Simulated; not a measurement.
A run of the program is set up as follows.

Contents of input.yaml:

```yaml
crystal:
  lattice:
    - [3.794564, 0.0, 0.0]
    - [0.0, 3.794564, 0.0]
    - [0.0, 0.0, 4.300742]
  atoms:
    - { symbol: Eu, position: [0.0, 0.0, 0.0], spin: 7.0 }
    - { symbol: In, position: [0.5, 0.5, 0.5] }
hamiltonian:
  xc: pbesol
  pseudopotentials: { kind: paw }
magnetization:
  spin_polarized: true
kpoints:
  mp_grid: { grid: [7, 7, 6] }
  band_path:
    path:
      - [[0.0, 0.0, 0.0], [0.0, 0.5, 0.0], [0.5, 0.5, 0.0], [0.0, 0.0, 0.0], [0.0, 0.0, 0.5], [0.0, 0.5, 0.5], [0.5, 0.5, 0.5], [0.0, 0.0, 0.5]]
      - [[0.0, 0.5, 0.0], [0.0, 0.5, 0.5]]
      - [[0.5, 0.5, 0.0], [0.5, 0.5, 0.5]]
    npoints: 14
scf:
  occupations: { method: fermi_dirac, width: 0.05 }
  n_extra_bands: 6
output:
  forces: true
  stress: true
  eigenvalues: true
  fatbands: true
```

Potentials or basis: built-in PAW.

Launch:

```console
$ dft run input.yaml --threads 2 --pin off --max-ram 5632MiB --backend cpu --events-out ev --progress --plain --runs-dir out
```

Question: Predict the net moment.

Answer: 7.00 μB per cell.

Question: Predict the pressure.

Answer: -2.6 GPa.

Question: Estimate the site moments.

Answer: Eu +6.81; In +0.01 μB.

Question: Estimate the absolute moment.

Answer: 7.02 μB per cell.

Levels at the corners of the path, in eV from the Fermi level:
Spin up:
```
point  band 15  band 16  band 17  band 18  band 19  band 20  band 21
    Γ    -0.33    -0.33    -0.29     0.07     0.27     1.98     3.87
    X    -0.30    -0.30    -0.25    -0.24     0.14     0.83     1.71
    M    -0.36    -0.25    -0.24     0.00     0.00     0.54     2.12
    Γ    -0.33    -0.33    -0.29     0.07     0.27     1.98     3.87
    Z    -0.33    -0.29    -0.26    -0.26     0.53     1.62     1.62
    R    -0.34    -0.27    -0.24    -0.17    -0.15    -0.10     2.86
    A    -0.36    -0.31    -0.28    -0.28    -0.26    -0.07     4.10
    Z    -0.33    -0.29    -0.26    -0.26     0.53     1.62     1.62
    X    -0.30    -0.30    -0.25    -0.24     0.14     0.83     1.71
    R    -0.34    -0.27    -0.24    -0.17    -0.15    -0.10     2.86
    M    -0.36    -0.25    -0.24     0.00     0.00     0.54     2.12
    A    -0.36    -0.31    -0.28    -0.28    -0.26    -0.07     4.10
```
Spin down:
```csv
point,band 7,band 8,band 9,band 10,band 11,band 12,band 13,band 14,band 15,band 16
Γ,-14.04,-14.04,-14.02,-6.98,0.70,1.04,1.85,3.31,3.31,4.10
X,-14.04,-14.03,-13.97,-4.71,-2.91,0.61,1.62,2.31,3.77,4.09
M,-14.08,-14.01,-13.94,-4.21,-0.37,-0.37,1.11,2.90,2.90,3.12
Γ,-14.04,-14.04,-14.02,-6.98,0.70,1.04,1.85,3.31,3.31,4.10
Z,-14.02,-14.02,-14.02,-5.37,-3.09,1.38,2.12,2.12,3.86,4.06
R,-14.06,-14.04,-13.96,-4.85,-0.89,-0.27,0.63,3.74,3.82,4.09
A,-14.04,-13.96,-13.94,-2.71,-1.54,-1.54,-1.50,3.89,4.07,4.07
Z,-14.02,-14.02,-14.02,-5.37,-3.09,1.38,2.12,2.12,3.86,4.06
X,-14.04,-14.03,-13.97,-4.71,-2.91,0.61,1.62,2.31,3.77,4.09
R,-14.06,-14.04,-13.96,-4.85,-0.89,-0.27,0.63,3.74,3.82,4.09
M,-14.08,-14.01,-13.94,-4.21,-0.37,-0.37,1.11,2.90,2.90,3.12
A,-14.04,-13.96,-13.94,-2.71,-1.54,-1.54,-1.50,3.89,4.07,4.07
```

Caveat: spin-orbit coupling is left out, which moves the levels of the heavy elements; without U or exact exchange the f levels are misplaced, which can shift volumes; the PAW data sets come from PBE, with cores solved anew for the run's functional, which leaves a small shift of forces and pressure. The state reached can hang on the start; a lower one may exist.

The PBEsol band structure behind this (2 atoms in its input) needed 9.4 s of wall time on 2 threads of Arm Neoverse V2, with a peak memory of 0.43 GiB. The host was shared, and the program was a development build.
